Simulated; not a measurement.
**CuI: stress in a strained cell**

CuI is deformed so: zz strain of -2 %. What stress and forces result, by LAPW, PAW and all-electron datasets made for the crystal?

Program: an electronic-structure code. Level of theory: DFT PBE, scalar-relativistic. These are calculated values, not measurements.

### Step 1. The starting structure

It takes space group P6_3mc (No. 186, hexagonal). Conventional cell: a = 4.310 Å, b = 4.310 Å, c = 7.090 Å, α = 90.00°, β = 90.00°, γ = 120.00°. Cu (site symmetry 3m) is surrounded by 4 I at 2.62 to 2.73 Å. I (site symmetry 3m) has 4 Cu at 2.62 to 2.73 Å as nearest neighbours.

Structure file:

```
CELL_PARAMETERS angstrom
4.31000 0.00000 0.00000
-2.15500 3.73257 0.00000
0.00000 0.00000 7.09000
ATOMIC_POSITIONS crystal
Cu 0.33333 0.66667 0.00000
Cu 0.66667 0.33333 0.50000
I 0.33333 0.66667 0.38500
I 0.66667 0.33333 0.88500
```

Atoms are numbered in the order of the input: Cu1, Cu2, I3, I4.

### Step 2. The deformed structure

Space group P6_3mc before, P6_3mc after.

### Step 3. All-electron LAPW

Contents of input.yaml:

```yaml
crystal:
  lattice:
    - [4.3100002207, 0.0, 0.0]
    - [-2.1550001104, 3.7325696814, 0.0]
    - [0.0, 0.0, 6.9482]
  atoms:
    - { symbol: Cu, position: [0.3333333333, 0.6666666667, 0.0] }
    - { symbol: Cu, position: [0.6666666667, 0.3333333333, 0.5] }
    - { symbol: I, position: [0.3333333333, 0.6666666667, 0.385] }
    - { symbol: I, position: [0.6666666667, 0.3333333333, 0.885] }
kpoints:
  mp_grid: { grid: [11, 11, 6] }
  band_path:
    path:
      - [0.0, 0.0, 0.0]
      - [0.5, 0.0, 0.0]
      - [0.3333333333, 0.3333333333, 0.0]
      - [0.0, 0.0, 0.0]
      - [0.0, 0.0, 0.5]
      - [0.5, 0.0, 0.5]
      - [0.3333333333, 0.3333333333, 0.5]
      - [0.0, 0.0, 0.5]
      - [0.5, 0.0, 0.5]
    npoints: 5
scf:
  occupations: { method: fermi_dirac, width: 0.03 }
hamiltonian:
  xc: pbe
  pseudopotentials: { kind: all_electron, lapw: { basis_error: 0.001 } }
output:
  forces: true
  stress: true
  eigenvalues: true
```

On the command line:

```sh
$ dft run input.yaml --threads 1 --pin off --max-ram 4096MiB --backend cpu --events-out ev --progress --plain --runs-dir out
```

Standard output (excerpt; [...] marks lines left out):

```text
LAPW: plane waves up to 8.661 Å⁻¹, error target 1.0e-3 eV per atom; small_component_spin mean_spin; Cu in spheres of 1.295 Å, 19 of its electrons in bands, Dirac shells []; I in spheres of 1.319 Å, 25 of its electrons in bands, Dirac shells []
[...]
Pseudopotentials: kind: all_electron
Pseudopotential: Cu, LAPW, valence charge 19, Koelling and Harmon's equation, gaussian nucleus
Pseudopotential: I, LAPW, valence charge 25, Koelling and Harmon's equation, gaussian nucleus
Functional definition: PBE
[...]
Crystal: 4 atoms, lattice volume = 111.778 Å³
Basis set: ecut = 285.8231712181974 eV, 1237 PW (Γ), exchange–correlation at level 2
Bands: 53, of which v1, the nominal top of the filled ones, is band 44 counted from 1 (43 counted from 0)
Symmetry: 12 space group operations
Space group: P63mc (ITA 186), of the structure as read, at distance tolerance 4.8e-5 Å
k-points: 64 of 726 (time reversal used)
[...]
SCF iter   1: F=—  HF=-477353.323182 eV  |F-HF|=—  |Δ(HF+E_count)|=         —  Δρ=1.65e-2  dr2=2.90e-1  ethr=3.28e-4  ⟨swp⟩=2.7  Hψ=22717  notcnv=0
[...]
the basis was enlarged: its passes take 237.9 KiB over the memory plan, 1 of 1 planned eigensolver slots
[...]
SCF iter  11: F=-477352.897236 eV  HF=-477352.897236 eV  |F-HF|=2.33e-10  |Δ(HF+E_count)|=   6.93e-9  Δρ=1.04e-6  dr2=2.22e-9  ethr=4.04e-11  ⟨swp⟩=3.0  Hψ=10855  notcnv=0
[...]
NSCF: frozen V_eff on 41 k-points
SCF converged after 11 iterations
Free energy (F): -477352.897236 eV
[...]
E sigma→0 (E₀):  -477352.897236 eV
Fermi energy:    9.852148 eV
[...]
--- Forces (eV/Å), atoms counted from 1 ---
  atom   1  Cu     0.00000000     0.00000000     0.11816602
  atom   2  Cu    -0.00000000    -0.00000000     0.11816602
  atom   3  I      0.00000000     0.00000000    -0.11816677
  atom   4  I     -0.00000000    -0.00000000    -0.11816677
[...]
--- Stress (GPa, compression-positive) ---
        0.214696       0.000000       0.000000
        0.000000       0.214696      -0.000000
       -0.000000      -0.000000       0.403432
  P = ⅓ Tr σ = 0.2776 GPa (2.776 kbar)
--- Band table (eV; the first three rows and the last of 64) ---
[...]
```

Wall time 4.5 min (1 thread of Arm Neoverse V1, shared host); peak memory 0.74 GiB.

In short: pressure 0.28 GPa; gap 1.17 eV, direct at Γ; largest force 0.118 eV/Å.

### Step 4. Frozen-core PAW

Contents of input.yaml:

```yaml
crystal:
  lattice:
    - [4.3100002207, 0.0, 0.0]
    - [-2.1550001104, 3.7325696814, 0.0]
    - [0.0, 0.0, 6.9482]
  atoms:
    - { symbol: Cu, position: [0.3333333333, 0.6666666667, 0.0] }
    - { symbol: Cu, position: [0.6666666667, 0.3333333333, 0.5] }
    - { symbol: I, position: [0.3333333333, 0.6666666667, 0.385] }
    - { symbol: I, position: [0.6666666667, 0.3333333333, 0.885] }
kpoints:
  mp_grid: { grid: [11, 11, 6] }
scf:
  occupations: { method: fermi_dirac, width: 0.03 }
hamiltonian:
  xc: pbe
  pseudopotentials: { kind: paw }
output:
  forces: true
  stress: true
  eigenvalues: true
  efg: { contact_densities: true }
  write_density: true
  write_potential: true
  elf: true
  volumetric_format: npy
```

On the command line:

```sh
$ dft run input.yaml --threads 1 --pin off --max-ram 4096MiB --backend cpu --events-out ev --progress --plain --runs-dir out
```

Standard output:

```text
I: output.efg is read without spin–orbit coupling, which moves field gradients at and beside such atoms by some per cent and up to a factor of two; PAW files take it under magnetization.noncollinear and magnetization.spin_orbit
Engine: dft
Pseudopotentials: kind: paw
Pseudopotential: Cu, paw, valence charge 19, recommended cutoff 420 eV (normal)
Pseudopotential: I, paw, valence charge 17, recommended cutoff 420 eV (normal)
[... 1 set-up line as earlier in the session ...]
  parameter kappa = 0.804
  parameter beta = 0.06672455060314922
  exchange = pbe_x(kappa = kappa, mu = beta*pi^2/3)
  correlation = pbe_c(beta = beta)
Crystal: 4 atoms, lattice volume = 111.778 Å³
Basis set: ecut = 420 eV, 2177 PW (Γ), exchange–correlation on 60×60×96 points (8 copies of the dense FFT grid, shifted against one another)
Bands: 44, of which v1, the nominal top of the filled ones, is band 36 counted from 1 (35 counted from 0)
[... 2 set-up lines as earlier in the session ...]
k-points: 64 of 726 (time reversal used)
Non-local potential: Cu, projectors of the file, l = 0: 3, l = 1: 2, l = 2: 3, l = 3: 1
Non-local potential: I, projectors of the file, l = 0: 2, l = 1: 2, l = 2: 2, l = 3: 2
PAW form: soft (Blöchl's): semilocal exchange-correlation on the pseudo side does not see the compensation charge
PAW one-centre angular grid: Cu, 590 points (default); XC on 64 Gauss nodes
PAW one-centre angular grid: I, 590 points (default); XC on 64 Gauss nodes
Initial density: superposition of atomic densities (neutral atoms: chi_scale 0, normalization atom), corrected by the library's trained network
Initial wavefunctions: pseudopotential atomic-orbital guess
Functional: x = pbe(κ = 0.804, μ = 0.2195149727645171), c = pbe(β = 0.06672455060314922)
SCF iter   1: F=—  HF=-28276.709916 eV  |F-HF|=—  |Δ(HF+E_count)|=         —  Δρ=1.22e-3  dr2=1.20e-3  ethr=1.77e-3  ⟨swp⟩=7.9  Hψ=12586  notcnv=0  defer=20
preconditioner: auto → Resta (q_TF=auto, 2.535 Å⁻¹)  ε∞=6.5  [insulator: Δε(μ)=1.176 eV  Ē_g=8.948 eV  σ=0.030 eV  W_gap=1.00  n_scr=34 (ndim 8)  ℏωp=21.1 eV  f_vac=0.173  D(μ)=0.00/eV (n_scr^D=0)  ε∞_Penn≈6.5]
SCF iter   2: F=—  HF=-28276.710818 eV  |F-HF|=—  |Δ(HF+E_count)|=   9.02e-4  Δρ=1.29e-3  dr2=1.09e-3  ethr=1.66e-6  ⟨swp⟩=2.5  Hψ=5876  notcnv=0  defer=118
SCF iter   3: F=—  HF=-28276.710581 eV  |F-HF|=—  |Δ(HF+E_count)|=   2.38e-4  Δρ=3.23e-4  dr2=1.97e-4  ethr=1.52e-6  ⟨swp⟩=2.0  Hψ=3439  notcnv=0  defer=118
SCF iter   4: F=—  HF=-28276.710604 eV  |F-HF|=—  |Δ(HF+E_count)|=   2.33e-5  Δρ=1.33e-4  dr2=2.33e-5  ethr=2.74e-7  ⟨swp⟩=2.0  Hψ=3805  notcnv=0  defer=118
SCF iter   5: F=—  HF=-28276.710636 eV  |F-HF|=—  |Δ(HF+E_count)|=   3.19e-5  Δρ=4.23e-5  dr2=3.67e-6  ethr=3.24e-8  ⟨swp⟩=2.0  Hψ=3761  notcnv=0  defer=118
SCF iter   6: F=—  HF=-28276.710640 eV  |F-HF|=—  |Δ(HF+E_count)|=   3.79e-6  Δρ=2.26e-5  dr2=6.05e-7  ethr=5.10e-9  ⟨swp⟩=2.0  Hψ=3871  notcnv=0  defer=118
SCF iter   7: F=—  HF=-28276.710640 eV  |F-HF|=—  |Δ(HF+E_count)|=   7.35e-7  Δρ=2.13e-5  dr2=3.01e-7  ethr=8.41e-10  ⟨swp⟩=2.3  Hψ=4050  notcnv=0  defer=118
SCF iter   8: F=-28276.710640 eV  HF=-28276.710640 eV  |F-HF|=9.53e-9  |Δ(HF+E_count)|=   1.70e-8  Δρ=5.35e-6  dr2=2.50e-8  ethr=1.39e-10  ⟨swp⟩=12.7  Hψ=21364  notcnv=0
SCF 1 converged in 8 iterations: F = -28276.710640 eV  dr2 = 2.50e-8
SCF converged after 8 iterations
Free energy (F): -28276.710640 eV
Harris-Foulkes:  -28276.710640 eV  (|F-HF|=9.53e-9)
Internal energy: -28276.710640 eV  (E = F + TS)
E sigma→0 (E₀):  -28276.710640 eV
Fermi energy:    8.719121 eV
--- Per-component energies (eV) ---
  E_band       = -1737.403161
  E_kinetic    = 978.835858
  E_local      = -15288.098307  (includes V_loc(G=0)·N_el)
  E_nonlocal   = 627.379099
  E_hartree    = 7106.022214
  E_xc         = -430.454920
  E_vxc        = -482.059416  (∫ρ·V_xc dr)
  E_paw        = -12984.802056  (= ΣΔE_a)
  E_vpaw       = -1785.489887  (= ΣTr[D̂ρ^β])
  E_aug_tail   = 0.000632  (compensation charges beyond the density's cutoff)
  E_ewald      = -8285.593162
  E_smearing   = -0.000000  (= −TS)
  E_closure    = 0.000000  (closes the sum)
  Σ components = -28276.710640   (vs F -28276.710640, Δ=0.00e0)
--- Forces (eV/Å), atoms counted from 1 ---
  atom   1  Cu    -0.00000000    -0.00000000     0.11807655
  atom   2  Cu     0.00000000     0.00000000     0.11807655
  atom   3  I      0.00000000    -0.00000000    -0.11806979
  atom   4  I     -0.00000000     0.00000000    -0.11806979
  max |Σ_I F_I| component: 1.35e-5 eV/Å
--- Stress (GPa, compression-positive) ---
        0.203044      -0.000000       0.000000
        0.000000       0.203044      -0.000000
        0.000000      -0.000000       0.393943
  P = ⅓ Tr σ = 0.2667 GPa (2.667 kbar)
--- PAW observables at the nuclei: V_zz in 10²¹ V/m², potentials from the cell's mean, atoms counted from 1 ---
  atom   1  Cu V_zz =    +0.369139   η = 0.0000   by run symmetry: allowed
            electrostatic potential = -3755.390804 V   contact ρ = 147544.099576 e/Å³
  atom   2  Cu V_zz =    +0.369139   η = 0.0000   by run symmetry: allowed
            electrostatic potential = -3755.390804 V   contact ρ = 147544.099576 e/Å³
  atom   3  I  V_zz =    -3.349671   η = 0.0000   by run symmetry: allowed
            electrostatic potential = -8887.711609 V   contact ρ = 1603919.913395 e/Å³
  atom   4  I  V_zz =    -3.349671   η = 0.0000   by run symmetry: allowed
            electrostatic potential = -8887.711609 V   contact ρ = 1603919.913395 e/Å³
--- Band table (eV; the first three rows and the last of 64) ---
  k-point 0: bands = ["-103.3625", "-103.3624", "-60.7820", "-60.7820", "-60.7820", "-60.7820", "-60.7656", "-60.7655", "-37.6251", "-37.6251", "-37.6251", "-37.6251", "-37.6151", "-37.6150", "-37.6146", "-37.6146", "-37.6142", "-37.6142", "-5.9031", "-5.3388", "2.6163", "4.3833", "4.3833", "4.4442", "4.4442", "4.6232", "6.2184", "6.2184", "6.3347", "6.3347", "6.3890", "7.4613", "7.4613", "7.9965", "8.1149", "8.1149", "9.2830", "9.9242", "12.8982", "12.8982", "13.2977", "14.0421", "14.0421", "16.0313"]
  k-point 1: bands = ["-103.3625", "-103.3625", "-60.7820", "-60.7820", "-60.7820", "-60.7820", "-60.7655", "-60.7655", "-37.6251", "-37.6251", "-37.6251", "-37.6251", "-37.6151", "-37.6150", "-37.6146", "-37.6146", "-37.6142", "-37.6142", "-5.8694", "-5.3815", "2.7374", "4.3860", "4.3860", "4.4387", "4.4387", "4.4704", "6.2289", "6.2289", "6.3302", "6.3302", "6.4501", "7.4988", "7.4988", "7.6895", "8.0646", "8.0646", "9.7009", "9.9798", "12.9329", "12.9329", "13.0754", "13.9010", "13.9010", "15.5429"]
  k-point 2: bands = ["-103.3625", "-103.3624", "-60.7820", "-60.7820", "-60.7820", "-60.7820", "-60.7655", "-60.7655", "-37.6251", "-37.6251", "-37.6251", "-37.6251", "-37.6151", "-37.6150", "-37.6145", "-37.6145", "-37.6143", "-37.6143", "-5.7747", "-5.4939", "3.0747", "4.0688", "4.3944", "4.3944", "4.4248", "4.4248", "6.2559", "6.2559", "6.3150", "6.3150", "6.6245", "7.2487", "7.6059", "7.6059", "7.9324", "7.9324", "10.1377", "10.2499", "12.9389", "13.0539", "13.0539", "13.5913", "13.5913", "14.5439"]
  k-point 63: bands = ["-103.3625", "-103.3625", "-60.7820", "-60.7820", "-60.7820", "-60.7820", "-60.7655", "-60.7655", "-37.6250", "-37.6250", "-37.6248", "-37.6248", "-37.6149", "-37.6149", "-37.6144", "-37.6144", "-37.6143", "-37.6143", "-5.2160", "-5.2160", "2.7206", "2.7206", "3.7354", "3.7354", "4.6164", "4.6164", "6.1689", "6.1689", "6.3387", "6.3387", "6.4579", "6.4579", "6.5966", "6.5966", "7.0909", "7.0909", "11.4125", "11.4125", "13.2380", "13.2380", "13.7364", "13.7364", "15.6205", "15.6205"]
```

Wall time 46 s (1 thread of Arm Neoverse V1, shared host); peak memory 0.53 GiB.

In short: pressure 0.27 GPa; gap on the k mesh 1.17 eV; largest force 0.118 eV/Å; Vzz Cu1 0.37 (η = 0.00), I3 -3.35 (η = 0.00) (10²¹ V/m²).

Density in a lattice plane of the grid's cell (edges 4.31 and 6.95 Å, at 0.333 of the third edge), which holds Cu and I.

Values in e/Å³, 12 rows by 8 columns:
```
 0.23  0.11  0.13  0.36  1.49 13.88  9.40  0.85
 0.17  0.06  0.08  0.29  1.15  9.92  6.40  0.73
 0.08  0.03  0.04  0.13  0.42  0.84  0.71  0.29
 0.04  0.02  0.03  0.06  0.18  0.32  0.28  0.13
 0.08  0.06  0.06  0.11  0.51  4.43  2.63  0.26
 0.16  0.16  0.17  0.21  1.70 43.89 20.71  0.62
 0.23  0.30  0.28  0.22  0.53  4.45  2.64  0.31
 0.17  0.26  0.24  0.15  0.12  0.16  0.15  0.12
 0.08  0.12  0.11  0.07  0.04  0.04  0.04  0.04
 0.04  0.06  0.06  0.04  0.03  0.03  0.03  0.03
 0.08  0.09  0.08  0.08  0.13  0.21  0.18  0.11
 0.17  0.14  0.14  0.22  0.56  1.01  0.88  0.41
```
Columns run along the first of these edges and rows up along the second, over one cell in 8 and 12 even steps from the bottom left corner. Atoms in the plane (fractional): Cu at (0.67, 0.50), I at (0.67, 0.89).

ELF in the same plane.

Values, 12 rows by 8 columns:
```
0.52 0.16 0.22 0.65 0.57 0.21 0.27 0.63
0.55 0.12 0.20 0.66 0.59 0.25 0.36 0.63
0.31 0.04 0.08 0.48 0.69 0.66 0.67 0.67
0.08 0.02 0.03 0.13 0.26 0.26 0.27 0.23
0.15 0.19 0.18 0.15 0.16 0.26 0.22 0.15
0.31 0.56 0.51 0.22 0.20 0.80 0.56 0.16
0.52 0.67 0.65 0.37 0.15 0.28 0.23 0.15
0.55 0.66 0.64 0.43 0.17 0.17 0.16 0.21
0.31 0.50 0.46 0.23 0.07 0.05 0.05 0.09
0.08 0.14 0.13 0.06 0.04 0.07 0.06 0.04
0.15 0.15 0.14 0.19 0.49 0.64 0.61 0.38
0.31 0.16 0.17 0.48 0.67 0.60 0.62 0.69
```
Columns run along the first of these edges and rows up along the second, over one cell in 8 and 12 even steps from the bottom left corner. Atoms in the plane (fractional): Cu at (0.67, 0.50), I at (0.67, 0.89).

Both are smooth fields of the valence electrons: close to the nuclei they are not physical.

Maxima of ELF outside the ion cores: 0.70 beside I, off the lines to its neighbours, 1.2 Å from I; 0.70 on the I–Cu line, 1.2 Å from I.

(Part 1 of 2 ends here.)
